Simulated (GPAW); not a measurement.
# HfB (Fm-3m) in GPAW: further runs, part 2 of 2

GPAW 26.7.0. Earlier steps stand in the parts before.

## (6) Relaxation of cell and atoms, LDA

The input, run.py:

```python
from ase.filters import FrechetCellFilter
from ase.io import read, write
from ase.optimize import BFGS
from gpaw import GPAW, PW

atoms = read('HfB.xyz')

calc = GPAW(mode=PW(800),
            xc='LDA',
            kpts={'size': (10, 10, 10), 'gamma': True},
            occupations={'name': 'fermi-dirac', 'width': 0.05},
            nbands=17,
            convergence={'density': 1e-05, 'forces': 0.0001},
            maxiter=150,
            txt='gpaw.txt')
atoms.calc = calc
opt = BFGS(FrechetCellFilter(atoms), trajectory='relax.traj', logfile='-')
done = opt.run(fmax=0.02, steps=60)
calc.write('gs.gpw')
write('result.traj', atoms)
print('Converged:', done)
print('Cell:', atoms.cell.cellpar().round(4))
print('Volume:', round(atoms.get_volume(), 4))
print(atoms.get_scaled_positions().round(5))
```

The input, HfB.xyz:

```xyz
2
Lattice="0.0000000000 2.3100000000 2.3100000000 2.3100000000 0.0000000000 2.3100000000 2.3100000000 2.3100000000 0.0000000000" Properties=species:S:1:pos:R:3 pbc="T T T"
Hf     2.3100000000      2.3100000000      2.3100000000
B      0.0000000000      0.0000000000      0.0000000000
```

Potentials or basis: the program's PAW data sets (release 1.2.1) made for this functional, pw.

Run with:

```sh
$ OMP_NUM_THREADS=1 python run.py
```

gpaw.txt:

```text
__  _  _
 | _ |_)|_||  |
 |__||  | ||/\| - 26.7.0

Input parameters:
  mode=PW(ecut=800.0),
  convergence={'density': 1e-05, 'forces': 0.0001},
  kpts=MonkhorstPack(size=(10, 10, 10), gamma=True),
  maxiter=150,
  nbands=17,
  occupations=Occupations(name='fermi-dirac', width=0.05),
  xc=XC(name='LDA')

Diagonalizing LCAO Hamiltonian
Converting LCAO to pw mode

               Hf

       B

Atoms  # Å, Bohr magnetons
|   | symbol |        x |        y |        z |    initial magnetic moments |
|---|--------|----------|----------|----------|-----------------------------|
| 0 |     Hf | 2.310000 | 2.310000 | 2.310000 | ( 0.0000,  0.0000,  0.0000) |
| 1 |      B | 0.000000 | 0.000000 | 0.000000 | ( 0.0000,  0.0000,  0.0000) |

Unit cell  # Å
| periodic |        x |        y |        z |  lengths |    angles |
|----------|----------|----------|----------|----------|-----------|
|      yes | 0.000000 | 2.310000 | 2.310000 | 3.266833 | 60.000000 |
|      yes | 2.310000 | 0.000000 | 2.310000 | 3.266833 | 60.000000 |
|      yes | 2.310000 | 2.310000 | 0.000000 | 3.266833 | 60.000000 |

[... 826 lines left out ...]
|  7 |  C3  |  1, 0,-1,  0, 0,-1,  0, 1,-1 |
|  8 |  S6  |  1,-1, 0,  1, 0, 0,  1, 0,-1 |
[... 173 lines left out ...]
SCF iterations
|iter     | |      energy | eigst |  dens |force |
|---------|-|-------------|-------|-------|------|
|iter:   1| |  -16.624694 | -2.69 |       |      |
|iter:   2| |  -16.624631 | -5.60 | -2.78 |      |
|iter:   3| |  -16.624337c| -4.80 | -2.82 |      |
|iter:   4| |  -16.624345c| -6.27 | -3.54 |      |
|iter:   5| |  -16.624346c| -7.44c| -4.11 |      |
|iter:   6| |  -16.624347c| -8.28c| -4.39 |      |
|iter:   7| |  -16.624347c| -9.39c| -5.60c|      |
|iter:   8| |  -16.624347c|-10.09c| -5.99c|-30.32c|

Converged in 8 steps
Energy contributions relative to reference atoms: (reference = -410303.942772)

Energy contributions:
  Kinetic:          18.795257
  Coulomb:         -17.264638
  Zero:             -0.481842
  External:          0.000000
  Xc:              -17.666102
  Entropy:          -0.014043
  Spinorbit:         0.000000
  ----------------------------
  Free energy:     -16.631368
  Extrapolated:    -16.624347
[... 26 lines left out ...]
Stress tensor  # eV/Ang^3
|         x |         y |         z |
|-----------|-----------|-----------|
| -0.000260 |  0.000000 |  0.000000 |
|  0.000000 | -0.000260 | -0.000000 |
|  0.000000 | -0.000000 | -0.000260 |

Forces  # eV/Ang
|       x |       y |       z |
|---------|---------|---------|
| 0.00000 | 0.00000 | 0.00000 |  # Hf   0
| 0.00000 | 0.00000 | 0.00000 |  # B    1

# Writing to gs.gpw (mode='')
```

stdout:

```text
Step          Energy          fmax
BFGS:    0      -16.499614        1.521722
BFGS:    1      -16.579976        0.926876
BFGS:    2      -16.630986        0.068846
BFGS:    3      -16.631368        0.003493
Converged: True
Cell: [ 3.3635  3.3635  3.3635 60.     60.     60.    ]
Volume: 26.9069
[[0.5 0.5 0.5]
 [0.  0.  0. ]]
```

Wall time 91 s (1 thread of Arm Neoverse V1, shared host); peak memory 0.24 GiB.

What came out:

```
Free energy                            : -16.6314 eV
Relaxed volume                         : 13.45 Å³/atom
Relaxed cell                           : a = 3.364 Å, b = 3.364 Å, c = 3.364 Å, α = 60.00°, β = 60.00°, γ = 60.00°
Space group after relaxing (to 0.05 Å) : Fm-3m (No. 225)
Energy gained by relaxing              : 65.0 meV/atom
Ionic steps                            : 4
Pressure after relaxing                : 0.0 GPa
Band gap on the k mesh                 : none (metal or under the smearing width)
```

Step by step:
| step | energy change (eV) | largest force (eV/Å) | pressure (GPa) | volume (Å³) |
| --- | --- | --- | --- | --- |
| 1 | 0.0000 | 0.0000 | 19.78 | 24.65 |
| 2 | -0.0796 | 0.0000 | 11.66 | 25.47 |
| 3 | -0.1297 | 0.0000 | 0.82 | 26.80 |
| 4 | -0.1300 | 0.0000 | 0.04 | 26.91 |

Final structure:
```xyz
2
Lattice="0.0000 2.3784 2.3784 2.3784 0.0000 2.3784 2.3784 2.3784 0.0000" Properties=species:S:1:pos:R:3 pbc="T T T"
Hf    2.3784    2.3784    2.3784
B     0.0000    0.0000    0.0000
```

Levels at points of the mesh, in eV from the Fermi level:
```csv
k point,band 5,band 6,band 7,band 8,band 9,band 10,band 11,band 12
"(0.00, 0.00, 0.00)",-9.14,2.05,2.05,2.05,3.77,3.77,3.77,3.86
"(0.50, 0.50, 0.00)",-6.35,-1.06,-0.89,2.14,2.14,5.64,7.03,7.03
"(0.50, 0.50, 0.50)",-4.70,-4.16,-1.21,-1.21,5.85,5.85,6.76,8.16
```

Caveat: the real-space grid changes only in steps as the cell moves. The run has no spin-orbit coupling, so splittings on Hf are missing.

## (7) Summary

```tsv
level	potentials or basis	gap on the mesh (eV)	pressure (GPa)	relaxed volume (Å³/atom)
PBE	GPAW PAW data sets (gpaw-data 1.2.1), pw	none	0.1	14.19
PBEsol	PAW data sets generated in the run's folder for this functional, pw	none	0.1	13.80
RPBE	the program's PAW data sets (release 1.2.1) made for this functional, pw	none	0.2	14.48
revPBE	the program's PAW data sets (release 1.2.1) made for this functional, pw	none	0.2	14.40
LDA	the program's PAW data sets (release 1.2.1) made for this functional, pw	none	0.0	13.45
```

Alike in all rows: task relaxation of cell and atoms; no spin polarisation; cell relaxed; k mesh 10 × 10 × 10; cutoff (eV) 800; smearing fermi-dirac 0.05 eV.

Caveats: the real-space grid changes only in steps as the cell moves; the volume moved by over 15 % at a fixed basis, so the end points are rough (some runs).

Total energies depend on the potentials used, so only differences within one code and one set of settings carry meaning.
